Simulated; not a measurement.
# CuGeF3: one candidate of a structure search

Where does this trial cell of CuGeF3 go when cell and atoms are let free?

Computed with an electronic-structure code (DFT PBE, scalar-relativistic, plane waves, PAW, unless a step's input says otherwise).

### Step 1. Starting point

The structure is cubic, space group Pm-3m (No. 221). The conventional cell has a = 3.897 Å, b = 3.897 Å, c = 3.897 Å, α = 90.00°, β = 90.00°, γ = 90.00°. Around Cu (site symmetry m-3m) lie 6 F at 1.95 Å. Around Ge (site symmetry m-3m) lie 12 F at 2.76 Å. F (site symmetry 4/mmm) has 2 Cu at 1.95 Å and 4 Ge at 2.76 Å as nearest neighbours.

Coordinates:

```
CELL_PARAMETERS angstrom
3.89699 0.00000 0.00000
0.00000 3.89699 0.00000
0.00000 0.00000 3.89699
ATOMIC_POSITIONS crystal
Cu 0.00000 0.00000 0.00000
Ge 0.50000 0.50000 0.50000
F 0.50000 0.00000 0.00000
F 0.00000 0.50000 0.00000
F 0.00000 0.00000 0.50000
```

Recipe of the guess: species swapped into a database cell of TlNiF3 (Pm-3m, No. 221), with Ge on the Tl sites and Cu on the Ni sites. Lengths come from tabulated atomic sizes and are only a guess.

### Step 2. Probe: one point on a coarse mesh

input.yaml reads:

```yaml
crystal:
  lattice:
    - [3.89698986, 0.0, 0.0]
    - [0.0, 3.89698986, 0.0]
    - [0.0, 0.0, 3.89698986]
  atoms:
    - { symbol: Cu, position: [0.0, 0.0, 0.0], spin: 1.0 }
    - { symbol: Ge, position: [0.5, 0.5, 0.5] }
    - { symbol: F, position: [0.5, 0.0, 0.0] }
    - { symbol: F, position: [0.0, 0.5, 0.0] }
    - { symbol: F, position: [0.0, 0.0, 0.5] }
basis:
  ecutwfc: 420
kpoints:
  mp_grid: { grid: [4, 4, 4] }
hamiltonian:
  xc: pbe
scf:
  occupations: { method: gaussian, width: 0.1 }
  lower_state_search: "off"
output:
  forces: true
  stress: true
  eigenvalues: true
  populations: true
magnetization:
  spin_polarized: true
```

Started as:

```sh
> dft run input.yaml --threads 1 --pin off --max-ram 2048MiB --backend cpu --events-out ev --progress --plain --runs-dir out
```

What it wrote, cut to the lines that bear on the results:

```text
Warning: RAYON_NUM_THREADS=1 ignored (pool sized by the plan → 1); use --threads N
[...]
Pseudopotentials: kind: paw
Pseudopotential: Cu, paw, valence charge 19, recommended cutoff 420 eV (normal), Cu.paw
Pseudopotential: Ge, paw, valence charge 14, recommended cutoff 420 eV (normal), Ge.paw
Pseudopotential: F, paw, valence charge 7, recommended cutoff 420 eV (normal), F.paw
Functional definition: PBE
[...]
Crystal: 5 atoms, lattice volume = 59.182 Å³
Basis set: ecut = 420 eV, 1189 PW (Γ), exchange–correlation on 54×54×54 points (8 copies of the dense FFT grid, shifted against one another)
Bands: 33, of which v1, the nominal top of the filled ones, is band 27 counted from 1 (26 counted from 0)
Symmetry: 48 space group operations
Space group: Pm-3m (ITA 221), of the structure as read, at distance tolerance 3.9e-5 Å
[...]
WARN: the starting moments were not kept: the SCF closed with an absolute magnetisation of 3.2e-4 μB, where they sum to 1 μB in size (1 site). That is at most 0.1 of that sum. Measured as dr2_m measures the in/out step, that magnetisation stands 1.8e-8 eV from none, at or under the [...]
E sigma→0 (E₀):  -13342.340382 eV
Entropy (-TS):   -0.017322 eV (-3.464 meV/atom)
Fermi energy:    10.105630 eV
[...]
--- Forces (eV/Å), atoms counted from 1 ---
  atom   1  Cu    -0.00000000     0.00000000     0.00000000
  atom   2  Ge     0.00000000    -0.00000000    -0.00000000
  atom   3  F     -0.00000000    -0.00000000    -0.00000000
  atom   4  F      0.00000000     0.00000000    -0.00000000
  atom   5  F      0.00000000     0.00000000     0.00000000
[...]
--- Stress (GPa, compression-positive) ---
       15.562104       0.000000       0.000000
        0.000000      15.562104       0.000000
       -0.000000       0.000000      15.562104
  P = ⅓ Tr σ = 15.5621 GPa (155.621 kbar)
--- Band table (eV; the first three rows and the last of 20) ---
[...]
--- Löwdin populations: 5 sites ---
  site symbol       q [e]    m [muB]
     0     Cu     17.9315    -0.0001
     1     Ge     13.2567    -0.0002
     2      F      7.5544    -0.0000
     3      F      7.5544    -0.0000
     4      F      7.5544    -0.0000
  spilling = 0.002751 (of n_electrons = 54.000000)
```

It took 7.7 s on 1 thread of Arm Neoverse V1, shared host; peak memory 0.32 GiB.

Site by site:

```csv
atom,Löwdin electrons
Cu1,17.93
Ge2,13.26
F3,7.55
F4,7.55
F5,7.55
```

The probe gives pressure 15.6 GPa, largest force 0.00 eV/Å, gap on this mesh none (metal). A guess like this is first relaxed loosely on the coarse mesh.

### Step 3. Coarse relaxation

Changes to input.yaml since step 2:

```diff
@@ -27 +27,6 @@
   spin_polarized: true
+relax:
+  adjacent_minimum: "off"
+  f_tol: 0.04
+  max_steps: 70
+  cell: { stress_tol: 0.4 }
```

Started as:

```sh
> dft run input.yaml --threads 1 --pin off --max-ram 2048MiB --backend cpu --events-out ev --progress --plain --runs-dir out
```

What it wrote:

```text
Warning: RAYON_NUM_THREADS=1 ignored (pool sized by the plan → 1); use --threads N
Engine: dft, aarch64-unknown-linux-gnu
[... 5 set-up lines as earlier in the session ...]
  parameter kappa = 0.804
  parameter beta = 0.06672455060314922
  exchange = pbe_x(kappa = kappa, mu = beta*pi^2/3)
  correlation = pbe_c(beta = beta)
Crystal: 5 atoms, lattice volume = 59.182 Å³
Basis set: ecut = 420 eV, 1189 PW (Γ), exchange–correlation on 54×54×54 points (8 copies of the dense FFT grid, shifted against one another)
Bands: 33, of which v1, the nominal top of the filled ones, is band 27 counted from 1 (26 counted from 0)
[... 2 set-up lines as earlier in the session ...]
Magnetic group: BNS 221.92 (UNI 1594), of the structure as read, at distance tolerance 3.9e-5 Å
k-points: 10 of 64
Non-local potential: Cu, projectors of the file, l = 0: 3, l = 1: 2, l = 2: 3, l = 3: 1
Non-local potential: Ge, projectors of the file, l = 0: 2, l = 1: 2, l = 2: 3, l = 3: 1
Non-local potential: F, projectors of the file, l = 0: 2, l = 1: 2, l = 2: 1
PAW form: soft (Blöchl's): semilocal exchange-correlation on the pseudo side does not see the compensation charge
PAW one-centre angular grid: Cu, 590 points (default); XC on 64 Gauss nodes
PAW one-centre angular grid: Ge, 590 points (default); XC on 64 Gauss nodes
PAW one-centre angular grid: F, 110 points (default); XC on 64 Gauss nodes
Initial density: superposition of atomic densities (chi_scale 0.1, normalization cell, long waves kept (reshape's long-wave potential 0.03 eV rms))
Starting moments: Σ|m| = 1 μB on 1 of 5 sites
Initial wavefunctions: pseudopotential atomic-orbital guess
Functional: x = pbe(κ = 0.804, μ = 0.2195149727645171), c = pbe(β = 0.06672455060314922)
SCF iter   1: F=—  HF=-13348.989134 eV  |F-HF|=—  |Δ(HF+E_count)|=         —  Δρ=1.69e-1 (↑7.67e-2 ↓1.69e-1)  dr2=2.35e1  dr2_m=2.17e0  M=0.000 μB ∫|m|=0.057 μB  β_m=0.30  ethr=3.10e-3  ⟨swp⟩=5.3  Hψ=2391  notcnv=0
preconditioner: auto → Resta (q_TF=auto, 2.687 Å⁻¹)  ε∞=4.1  [insulator: Δε(μ)=0.654 eV  Ē_g=18.492 eV  σ=0.100 eV  W_gap=1.00  n_scr=18 (ndim 8)  ℏωp=32.7 eV  f_vac=0.000  D(μ)=0.00/eV (n_scr^D=0)  ε∞_Penn≈4.1]
spin=Collinear: Resta preconditioning applied to the charge; magnetization (m = ρ↑ − ρ↓) channel mixes plain (no charge-response kernel on spin).
SCF iter   2: F=—  HF=-13342.883296 eV  |F-HF|=—  |Δ(HF+E_count)|=    6.11e0  Δρ=5.67e-2 (↑2.88e-2 ↓5.67e-2)  dr2=2.38e0  dr2_m=5.99e-1  M=0.217 μB ∫|m|=0.240 μB  β_m=0.30  ethr=3.10e-3  ⟨swp⟩=3.0  Hψ=1613  notcnv=0  defer=36
preconditioner: auto → Kerker (q_TF=auto, 2.687 Å⁻¹)  [metal: Δε(μ)=0.098 eV  Ē_g=17.700 eV  σ=0.100 eV  W_gap=0.49  n_scr=18 (ndim 8)  ℏωp=32.7 eV  f_vac=0.000  D(μ)=2.55/eV (n_scr^D=26)]
spin=Collinear: Kerker preconditioning applied to the charge; magnetization (m = ρ↑ − ρ↓) channel mixes plain (no charge-response kernel on spin).
SCF iter   3: F=—  HF=-13342.350753 eV  |F-HF|=—  |Δ(HF+E_count)|=   5.33e-1  Δρ=3.97e-2 (↑3.97e-2 ↓1.75e-2)  dr2=8.11e-1  dr2_m=1.65e-1  M=0.310 μB ∫|m|=0.317 μB  β_m=0.30  ethr=3.10e-3  ⟨swp⟩=2.4  Hψ=1009  notcnv=0  defer=30
SCF iter   4: F=—  HF=-13342.434712 eV  |F-HF|=—  |Δ(HF+E_count)|=   8.40e-2  Δρ=4.26e-2 (↑1.15e-2 ↓4.26e-2)  dr2=1.60e0  dr2_m=1.78e-1  M=0.226 μB ∫|m|=0.244 μB  β_m=0.30  ethr=1.50e-3  ⟨swp⟩=2.5  Hψ=1113  notcnv=0  defer=26
SCF iter   5: F=—  HF=-13342.369024 eV  |F-HF|=—  |Δ(HF+E_count)|=   6.57e-2  Δρ=1.43e-2 (↑1.43e-2 ↓1.03e-2)  dr2=6.02e-2  dr2_m=6.89e-2  M=0.245 μB ∫|m|=0.258 μB  β_m=0.30  ethr=1.50e-3  ⟨swp⟩=2.0  Hψ=937  notcnv=0  defer=29
SCF iter   6: F=—  HF=-13342.431167 eV  |F-HF|=—  |Δ(HF+E_count)|=   6.21e-2  Δρ=3.12e-2 (↑3.12e-2 ↓1.93e-2)  dr2=1.38e0  dr2_m=2.14e-2  M=0.225 μB ∫|m|=0.271 μB  β_m=0.30  ethr=1.12e-4  ⟨swp⟩=2.0  Hψ=1453  notcnv=0  defer=26
SCF iter   7: F=—  HF=-13342.353356 eV  |F-HF|=—  |Δ(HF+E_count)|=   7.78e-2  Δρ=1.46e-2 (↑1.46e-2 ↓5.21e-3)  dr2=2.10e-1  dr2_m=1.49e-2  M=0.240 μB ∫|m|=0.250 μB  β_m=0.30  ethr=1.12e-4  ⟨swp⟩=2.0  Hψ=959  notcnv=0  defer=26
SCF iter   8: F=—  HF=-13342.338760 eV  |F-HF|=—  |Δ(HF+E_count)|=   1.46e-2  Δρ=1.19e-2 (↑4.62e-3 ↓1.19e-2)  dr2=2.80e-2  dr2_m=3.59e-2  M=0.187 μB ∫|m|=0.201 μB  β_m=0.30  ethr=1.12e-4  ⟨swp⟩=2.0  Hψ=935  notcnv=0  defer=26
Mixer restart at iter 8: flushing history
spin-set hold released at iteration 8 (site moments contracting): the magnetisation degrees of freedom join the quasi-Newton model from the next iteration; the mixer history was flushed
SCF iter   9: F=—  HF=-13342.344306 eV  |F-HF|=—  |Δ(HF+E_count)|=   5.55e-3  Δρ=8.40e-3 (↑4.25e-3 ↓8.40e-3)  dr2=1.06e-2  dr2_m=2.14e-2  M=0.181 μB ∫|m|=0.194 μB  β_m=0.65  ethr=5.18e-5  ⟨swp⟩=1.0  Hψ=634  notcnv=0  defer=26
SCF iter  10: F=—  HF=-13342.358199 eV  |F-HF|=—  |Δ(HF+E_count)|=   1.39e-2  Δρ=1.17e-2 (↑3.50e-3 ↓1.17e-2)  dr2=1.17e-1  dr2_m=9.37e-3  M=0.125 μB ∫|m|=0.133 μB  β_m=0.25  ethr=1.97e-5  ⟨swp⟩=2.0  Hψ=1177  notcnv=0  defer=26  recentre
SCF iter  11: F=—  HF=-13342.348134 eV  |F-HF|=—  |Δ(HF+E_count)|=   1.01e-2  Δρ=3.72e-3 (↑3.72e-3 ↓1.74e-3)  dr2=1.18e-3  dr2_m=3.95e-3  M=0.165 μB ∫|m|=0.173 μB  β_m=0.71  ethr=1.97e-5  ⟨swp⟩=2.0  Hψ=1258  notcnv=0  defer=23
SCF iter  12: F=—  HF=-13342.348693 eV  |F-HF|=—  |Δ(HF+E_count)|=   5.60e-4  Δρ=2.89e-3 (↑2.89e-3 ↓1.42e-3)  dr2=8.64e-3  dr2_m=3.06e-4  M=0.129 μB ∫|m|=0.134 μB  β_m=0.86  ethr=2.18e-6  ⟨swp⟩=2.1  Hψ=1297  notcnv=0  defer=22
SCF iter  13: F=—  HF=-13342.349114 eV  |F-HF|=—  |Δ(HF+E_count)|=   4.20e-4  Δρ=2.13e-3 (↑2.13e-3 ↓1.65e-3)  dr2=7.70e-3  dr2_m=3.90e-5  M=0.084 μB ∫|m|=0.086 μB  β_m=0.76  ethr=2.18e-6  ⟨swp⟩=2.0  Hψ=1061  notcnv=0  defer=22
SCF iter  14: F=—  HF=-13342.348807 eV  |F-HF|=—  |Δ(HF+E_count)|=   3.06e-4  Δρ=4.24e-4 (↑2.59e-4 ↓4.24e-4)  dr2=1.65e-4  dr2_m=1.39e-5  M=0.073 μB ∫|m|=0.074 μB  β_m=0.77  ethr=2.18e-6  ⟨swp⟩=2.0  Hψ=1165  notcnv=0  defer=22
SCF iter  15: F=—  HF=-13342.348804 eV  |F-HF|=—  |Δ(HF+E_count)|=   3.34e-6  Δρ=2.32e-4 (↑1.29e-4 ↓2.32e-4)  dr2=7.95e-6  dr2_m=1.69e-5  M=0.070 μB ∫|m|=0.071 μB  β_m=0.89  ethr=3.06e-7  ⟨swp⟩=1.7  Hψ=753  notcnv=0  defer=22
SCF iter  16: F=—  HF=-13342.349018 eV  |F-HF|=—  |Δ(HF+E_count)|=   2.14e-4  Δρ=2.44e-4 (↑2.44e-4 ↓6.68e-5)  dr2=5.21e-5  dr2_m=6.11e-6  M=0.058 μB ∫|m|=0.059 μB  β_m=0.89  ethr=1.47e-8  ⟨swp⟩=2.0  Hψ=1161  notcnv=0  defer=22
SCF iter  17: F=—  HF=-13342.349024 eV  |F-HF|=—  |Δ(HF+E_count)|=   6.78e-6  Δρ=1.42e-4 (↑1.42e-4 ↓1.09e-4)  dr2=3.55e-5  dr2_m=7.25e-7  M=0.048 μB ∫|m|=0.049 μB  β_m=0.94  ethr=1.47e-8  ⟨swp⟩=2.1  Hψ=1067  notcnv=0  defer=22
SCF iter  18: F=—  HF=-13342.349026 eV  |F-HF|=—  |Δ(HF+E_count)|=   1.65e-6  Δρ=4.98e-5 (↑2.77e-5 ↓4.98e-5)  dr2=8.77e-7  dr2_m=6.93e-7  M=0.040 μB ∫|m|=0.040 μB  β_m=0.93  ethr=1.47e-8  ⟨swp⟩=2.0  Hψ=1012  notcnv=0  defer=22
SCF iter  19: F=—  HF=-13342.349028 eV  |F-HF|=—  |Δ(HF+E_count)|=   2.00e-6  Δρ=2.77e-5 (↑2.77e-5 ↓2.47e-5)  dr2=1.87e-7  dr2_m=3.26e-7  M=0.040 μB ∫|m|=0.040 μB  β_m=0.97  ethr=1.62e-9  ⟨swp⟩=2.0  Hψ=1089  notcnv=0  defer=22
SCF iter  20: F=—  HF=-13342.349033 eV  |F-HF|=—  |Δ(HF+E_count)|=   4.73e-6  Δρ=4.11e-5 (↑4.11e-5 ↓3.39e-5)  dr2=2.58e-6  dr2_m=2.09e-7  M=0.034 μB ∫|m|=0.034 μB  β_m=0.65  ethr=1.85e-10  ⟨swp⟩=9.2  Hψ=3053  notcnv=0  recentre
SCF iter  21: F=—  HF=-13342.349038 eV  |F-HF|=—  |Δ(HF+E_count)|=   5.22e-6  Δρ=1.46e-5 (↑1.34e-5 ↓1.46e-5)  dr2=2.01e-8  dr2_m=1.00e-7  M=0.024 μB ∫|m|=0.024 μB  β_m=0.89  ethr=1.85e-10  ⟨swp⟩=4.0  Hψ=2842  notcnv=0
SCF iter  22: F=—  HF=-13342.349042 eV  |F-HF|=—  |Δ(HF+E_count)|=   4.10e-6  Δρ=1.84e-5 (↑1.84e-5 ↓7.78e-6)  dr2=2.45e-7  dr2_m=3.88e-8  M=0.009 μB ∫|m|=0.009 μB  β_m=0.94  ethr=3.73e-11  ⟨swp⟩=6.6  Hψ=2938  notcnv=0
SCF iter  23: F=—  HF=-13342.349043 eV  |F-HF|=—  |Δ(HF+E_count)|=   6.30e-7  Δρ=8.05e-6 (↑5.67e-6 ↓8.05e-6)  dr2=1.00e-7  dr2_m=1.62e-9  M=0.002 μB ∫|m|=0.002 μB  β_m=0.96  ethr=3.73e-11  ⟨swp⟩=3.0  Hψ=1470  notcnv=0
iter 24 did not close the SCF: its close was put off for a magnetic moment that had not settled (scf_convergence_deferred on its scf_iter line)
SCF iter  24: F=-13342.349043 eV  HF=-13342.349043 eV  |F-HF|=7.85e-9  |Δ(HF+E_count)|=   1.68e-8  Δρ=2.28e-6 (↑1.92e-6 ↓2.28e-6)  dr2=8.53e-9  dr2_m=7.60e-11  M=0.000 μB ∫|m|=0.000 μB  β_m=0.98  ethr=3.73e-11  ⟨swp⟩=5.5  Hψ=2225  notcnv=0
SCF iter  25: F=-13342.349043 eV  HF=-13342.349043 eV  |F-HF|=1.47e-9  |Δ(HF+E_count)|=  6.75e-10  Δρ=9.62e-7 (↑8.92e-7 ↓9.62e-7)  dr2=1.26e-9  dr2_m=2.04e-11  M=-0.000 μB ∫|m|=0.000 μB  ethr=1.58e-11  ⟨swp⟩=1.1  Hψ=1821  notcnv=0
WARN: the starting moments were not kept: the SCF closed with an absolute magnetisation of 3.3e-4 μB, where they sum to 1 μB in size (1 site). That is at most 0.1 of that sum. Measured as dr2_m measures the in/out step, that magnetisation stands 1.8e-8 eV from none, at or under the dr2_threshold of 1.0e-7 eV: it is no larger than a step whose dr2_m would equal this threshold. The system may hold no moment; this SCF shows only that its start led to no more than that. To try another start: raise the starting moments (crystal.atoms[].spin, magnetization.per_species, magnetization.initial_magnetization, or on a non-collinear deck that types none of these the spinor_matrix: blocks that start its atoms; where the total moment is fixed, keep their sum and leave initial_magnetization as it is; typed ones take the place of any that the run laid by itself, positive ones on a crystal's lanthanoids without a Hubbard term where scf.initial_density.shell_occupations: [] is typed) or, if the notice of its spin-set hold's release reads "site moments contracting" or "site moments show no strong build", lengthen the hold (scf.mixing.spin_hold: { on: { confirm: 4 } }). Each may lead to a state that holds a moment. A second SCF, from the converged charge density, with the starting moments and any scf.initial_density.shell_occupations laid on it anew, would have followed, and was not run: the deck does not ask for one (magnetization.retry_lost_moments is false, the default). To let it run, set magnetization.retry_lost_moments: true and run the deck again, where that key's refused combinations let it; where memory then withholds it, that run's warning says so.
SCF 1 converged in 25 iterations: F = -13342.349043 eV  dr2 = 1.26e-9
relax step   1: F+E_penalty+E_count = -13342.34904275 eV  Δ(F+E_penalty+E_count) = +0.000e0 eV  max|allowed force component| = 6.984e-29 eV/Å  Δτ_max = 0.0000 Å  P = +15.562 GPa  Ω = 59.182 Å³  (25 SCF iters, dr2 threshold 1.00e-7 eV, accepted)
[... from here on, the SCF cycles and remarks between the steps are left out ...]
relax step   2: F+E_penalty+E_count = -13342.62146666 eV  Δ(F+E_penalty+E_count) = -2.724e-1 eV  max|allowed force component| = 2.776e-29 eV/Å  Δτ_max = 0.0000 Å  P = +5.331 GPa  Ω = 63.762 Å³  energy of the carried Pulay correction = -1.845e-2 eV  (20 SCF iters, dr2 threshold 5.00e-7 eV, accepted)
relax step   3: F+E_penalty+E_count = -13342.66000276 eV  Δ(F+E_penalty+E_count) = -3.854e-2 eV  max|allowed force component| = 5.969e-30 eV/Å  Δτ_max = 0.0000 Å  P = +0.622 GPa  Ω = 66.439 Å³  energy of the carried Pulay correction = -2.861e-2 eV  (12 SCF iters, dr2 threshold 5.00e-7 eV, accepted)
relax step   4: F+E_penalty+E_count = -13342.65927993 eV  Δ(F+E_penalty+E_count) = +7.228e-4 eV  max|allowed force component| = 6.721e-29 eV/Å  Δτ_max = 0.0000 Å  P = -0.016 GPa  Ω = 66.836 Å³  energy of the carried Pulay correction = -3.008e-2 eV  (10 SCF iters, dr2 threshold 5.00e-7 eV, accepted)
relax step   5: F+E_penalty+E_count = -13342.72197474 eV  Δ(F+E_penalty+E_count) = -6.269e-2 eV  max|allowed force component| = 4.291e-29 eV/Å  Δτ_max = 0.0000 Å  P = +1.570 GPa  Ω = 66.836 Å³  stress off target by 1.57e0 GPa  SCF on the basis re-selected at this cell (its energy is not comparable with the rows above)  (8 SCF iters)
relax step   6: F+E_penalty+E_count = -13342.72378465 eV  Δ(F+E_penalty+E_count) = -1.810e-3 eV  max|allowed force component| = 3.195e-30 eV/Å  Δτ_max = 0.0000 Å  P = +0.310 GPa  Ω = 67.830 Å³  energy of the carried Pulay correction = -3.969e-3 eV  (12 SCF iters, dr2 threshold 5.00e-7 eV, accepted)
relax step   7: F+E_penalty+E_count = -13342.72796580 eV  Δ(F+E_penalty+E_count) = -4.181e-3 eV  max|allowed force component| = 1.042e-29 eV/Å  Δτ_max = 0.0000 Å  P = +0.338 GPa  Ω = 67.830 Å³  stress off target by 3.38e-1 GPa  SCF on the basis re-selected at this cell (its energy is not comparable with the rows above)  (7 SCF iters)
basis re-selected at this cell: Δ(F+E_penalty+E_count) = -4.181e-3 eV, ΔP = +0.028 GPa vs the last step (what re-selecting the basis moved, of the pressure what is left beyond the Pulay correction that the steps carried, after the strain that the cell walked since its last selection, with what the two solves' SCF thresholds leave and, on support functions, any second-order correction that the steps lacked; it is no measure of the basis error at this ecutwfc). This SCF's stress stands 3.38e-1 GPa from its target on what of the cell is left free (relax.cell.stress_tol is 4.00e-1 GPa) and its largest allowed force component is 1.04e-29 eV/Å (relax.f_tol is 4.00e-2 eV/Å): within both
SCF converged after 7 iterations
Magnetization: -0.0035 μB (26.9982 up, 27.0018 down)
Absolute magnetization: 0.0036 μB (∫|ρ↑−ρ↓|, with the PAW one-centre terms)
Spin contamination: 0.0000 ħ² per cell (⟨S²⟩ above its minimum at these occupations)
Per-site moments (μB) at R_I (Å): [(-0.00043203810011239845, 0.8411391967429943), (-0.0016024301087386131, 1.189550459877554), (-5.647058744087049e-5, 0.8411391967429943), (-5.6470587441282975e-5, 0.8411391967429943), (-5.647058744063927e-5, 0.8411391967429943)]
Free energy (F): -13342.727966 eV
Harris-Foulkes:  -13342.727966 eV  (|F-HF|=1.07e-9)
Internal energy: -13342.710709 eV  (E = F + TS)
E sigma→0 (E₀):  -13342.719338 eV
Entropy (-TS):   -0.017256 eV (-3.451 meV/atom)
Fermi energy:    7.959161 eV
--- Per-component energies (eV) ---
  E_band       = -756.610106
  E_kinetic    = 1020.032954
  E_local      = -9416.685827  (includes V_loc(G=0)·N_el)
  E_nonlocal   = 1035.730703
  E_hartree    = 4024.546846
  E_xc         = -398.866830
  E_vxc        = -479.026338  (∫ρ·V_xc dr)
  E_paw        = -4285.750939  (= ΣΔE_a)
  E_vpaw       = -965.766457  (= ΣTr[D̂ρ^β])
  E_aug_tail   = 0.007287  (compensation charges beyond the density's cutoff)
  E_ewald      = -5321.724903
  E_smearing   = -0.017256  (= −TS)
  E_closure    = 0.000000  (closes the sum)
  Σ components = -13342.727966   (vs F -13342.727966, Δ=0.00e0)
--- Forces (eV/Å), atoms counted from 1 ---
  atom   1  Cu     0.00000000     0.00000000     0.00000000
  atom   2  Ge    -0.00000000     0.00000000    -0.00000000
  atom   3  F     -0.00000000    -0.00000000    -0.00000000
  atom   4  F      0.00000000    -0.00000000    -0.00000000
  atom   5  F     -0.00000000     0.00000000     0.00000000
  max |Σ_I F_I| component: 1.63e-29 eV/Å
--- Stress (GPa, compression-positive) ---
        0.338172      -0.000000      -0.000000
        0.000000       0.338172      -0.000000
       -0.000000      -0.000000       0.338172
  P = ⅓ Tr σ = 0.3382 GPa (3.382 kbar)
--- Band table (eV; the first three rows and the last of 20) ---
  k-point 0 ↑: bands = ["-103.6062", "-61.0268", "-61.0268", "-61.0268", "-19.0941", "-19.0941", "-19.0881", "-19.0881", "-19.0881", "-16.4835", "-15.8498", "-15.8498", "-0.9285", "0.9969", "0.9969", "0.9969", "2.9414", "2.9414", "2.9414", "3.0015", "3.0015", "3.0015", "6.1407", "6.1407", "6.1407", "6.5585", "6.5585", "9.8205", "9.8205", "9.8205", "11.6489", "14.9022", "14.9022"]
[... 3 lines left out ...]
--- Relaxed structure (5 steps of the walk, 5 accepted, 2 SCFs on fresh bases) ---
  F+E_penalty+E_count = -13342.72796580 eV   max|allowed force component| = 1.042e-29 eV/Å   (the final SCF, on the basis selected at the relaxed cell)
  cell:  # Å, volume = 67.8300 Å³
    - [4.078250650875124, -1.6370404527291505e-33, 9.629649721936178e-35]
    - [-2.4074124304840445e-33, 4.078250650875124, 0.0]
    - [9.629649721936178e-35, 0.0, 4.078250650875124]
  atoms:
    - { symbol: Cu, position: [5.60104255349273e-34, -2.8664158950230453e-34, 3.2947309138206006e-36] }
    - { symbol: Ge, position: [0.5, 0.5, 0.5] }
    - { symbol: F, position: [0.5, 4.217255569687422e-34, 1.976838548291611e-35] }
    - { symbol: F, position: [-3.294730913816709e-35, 0.5, 3.6242040052004123e-35] }
    - { symbol: F, position: [-3.2947309138174544e-35, -7.248408010412662e-35, 0.5] }
--- Löwdin populations: 5 sites ---
  site symbol       q [e]    m [muB]
     0     Cu     17.9505    -0.0004
     1     Ge     13.1904    -0.0029
     2      F      7.5698    -0.0001
     3      F      7.5698    -0.0001
     4      F      7.5698    -0.0001
  spilling = 0.002775 (of n_electrons = 54.000000)
```

It took 35 s on 1 thread of Arm Neoverse V1, shared host; peak memory 0.34 GiB.

Step by step:

```csv
step,E - E(step 1) (eV/cell),largest force component (eV/Å),pressure (GPa),volume (Å³)
1,0.0000,0.0000,15.56,59.18
2,-0.2724,0.0000,5.33,63.76
3,-0.3110,0.0000,0.62,66.44
4,-0.3102,0.0000,-0.02,66.84
5,-0.3729,0.0000,1.57,66.84
6,-0.3747,0.0000,0.31,67.83
7,-0.3789,0.0000,0.34,67.83
```

Step 1 is the start. Steps 5, 7 each repeat the geometry before them on a plane-wave basis chosen anew, so the energy can jump there without any move.

|  | before | after | change |
| --- | --- | --- | --- |
| a (Å) | 3.897 | 4.078 | +4.7 % |
| b (Å) | 3.897 | 4.078 | +4.7 % |
| c (Å) | 3.897 | 4.078 | +4.7 % |
| volume (Å³/atom) | 11.84 | 13.57 | +14.6 % |
| shortest distance (Å) | 1.948 | 2.039 | +4.7 % |
| space group (0.01 Å) | Pm-3m | Pm-3m | same |

Forces and stress were held to the start's 48 operations: a distortion of lower symmetry was not tested.

By site:

```csv
atom,Löwdin electrons
Cu1,17.95
Ge2,13.19
F3,7.57
F4,7.57
F5,7.57
```

The Löwdin counts miss 0.15 of the 54 electrons, which the atomic orbitals do not span, so they are no charges.

[end of part 1 of 2]
